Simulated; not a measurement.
# Nb3As5: one candidate of a structure search, part 3 of 3

Aim: relax a trial structure of Nb3As5 and see where it ends.

DFT PBE, scalar-relativistic, plane waves, PAW. Earlier steps stand in the parts before.

### Step 6. A further run, with the input changed

input.yaml reads:

```yaml
crystal:
  lattice:
    - [-3.2603606603, 3.2603606603, 3.2603606603]
    - [3.2603606603, -3.2603606603, 3.2603606603]
    - [3.2603606603, 3.2603606603, -3.2603606603]
  atoms:
    - { symbol: Nb, position: [0.0, 0.5, 0.5] }
    - { symbol: Nb, position: [0.5, 0.5, 0.0] }
    - { symbol: Nb, position: [0.5, 0.0, 0.5] }
    - { symbol: As, position: [0.0, 0.0, 0.0] }
    - { symbol: As, position: [0.0, 0.0, 0.5] }
    - { symbol: As, position: [0.0, 0.5, 0.0] }
    - { symbol: As, position: [0.5, 0.0, 0.0] }
    - { symbol: As, position: [0.5, 0.5, 0.5] }
basis:
  ecutwfc: "50 eV"
kpoints:
  mp_grid: { grid: [8, 8, 8] }
hamiltonian:
  xc: pbe
scf:
  occupations: { method: gaussian, width: 0.1 }
  max_iter: 100
output:
  forces: true
  eigenvalues: true
  stress: true
```

Run with:

```sh
$ dft run input.yaml --threads 1 --pin off --max-ram 2048MiB --backend cpu --events-out ev --progress --plain --runs-dir out
```

Output, cut to the lines that bear on the results:

```text
Warning: basis.ecutwfc = 50 eV is below the records' recommended 420 eV, and the density's cutoff is lower with it unless basis.ecutrho_ratio is high enough to keep the records' density cutoff: compare with a run at a higher cutoff
Warning: RAYON_NUM_THREADS=1 ignored (pool sized by the plan → 1); use --threads N
[...]
Pseudopotentials: kind: paw
Pseudopotential: Nb, paw, valence charge 13, recommended cutoff 420 eV (normal), Nb.paw
Pseudopotential: As, paw, valence charge 15, recommended cutoff 420 eV (normal), As.paw
Functional definition: PBE
[...]
  atom   3  Nb     0.00000000     0.00000000     0.00000000
  atom   4  As    -0.00000000     0.00000000     0.00000000
  atom   5  As     0.00000000     0.00000000     0.00000000
  atom   6  As     0.00000000    -0.00000000     0.00000000
  atom   7  As     0.00000000    -0.00000000     0.00000000
  atom   8  As     0.00000000    -0.00000000     0.00000000
[...]
--- Stress (GPa, compression-positive) ---
    -7408.237214       0.000000      -0.000000
       -0.000000   -7408.237214      -0.000000
       -0.000000       0.000000   -7408.237214
  P = ⅓ Tr σ = -7408.2372 GPa (-74082.372 kbar)
--- Band table (eV; the first three rows and the last of 29) ---
[...]
```

Wall time 2.4 s (1 thread of Arm Neoverse V1, shared host); peak memory 0.28 GiB.

### Step 7. A look at that input

The run converged and reported no error, with warnings (cutoff below recommended). It gives a pressure of -7408 GPa, far from the sound run.

Look at the input: basis.ecutwfc is 50 eV. The basis cutoff is far too low: the plane waves can't represent the orbitals near the cores. The potentials' recommended cutoff is 420 eV.

The way back: set basis.ecutwfc to 420.

| run | ending | energy change | pressure (GPa) | gap (eV) | force (eV/Å) | cycles | time |
| --- | --- | --- | --- | --- | --- | --- | --- |
| step 5 | converged | 0 | 0.0 | 0.00 | 0.00 | - | 81 s |
| altered | converged | +719.77 eV/atom | -7408.2 | 0.00 | 0.00 | 9 | 2.4 s |

Changing the cutoff moves the energy by +719.77 eV/atom, and the pressure goes from 0.0 to -7408.2 GPa. The lower cutoff gives the higher energy: the smaller basis describes the state less well. The log warns that the cutoff is under what these potentials recommend, so the shift is basis error.

### Step 8. Outcome

What follows sums up all 3 parts. Changes of volume or cell count from the first structure of part 1.

| quantity | value |
| --- | --- |
| symmetry at the end (tolerance 0.05 Å) | space group Im-3m (No. 229) |
| conventional cell | a = 6.521 Å, b = 6.521 Å, c = 6.521 Å, α = 90.00°, β = 90.00°, γ = 90.00° |
| volume | 17.33 Å³/atom |
| energy over the elements | 0.00 eV/atom |
| gap on the mesh | none (metal) |

**Reading.** The space group Im-3m (No. 229) is kept, and the volume per atom shrinks by 14.6 % from the first guess. The formation energy of this structure is too near zero to say whether it is bound against the elements. No finished test with a distortion of lower symmetry is shown, so the end may be a saddle point. Other magnetic orders were not searched.
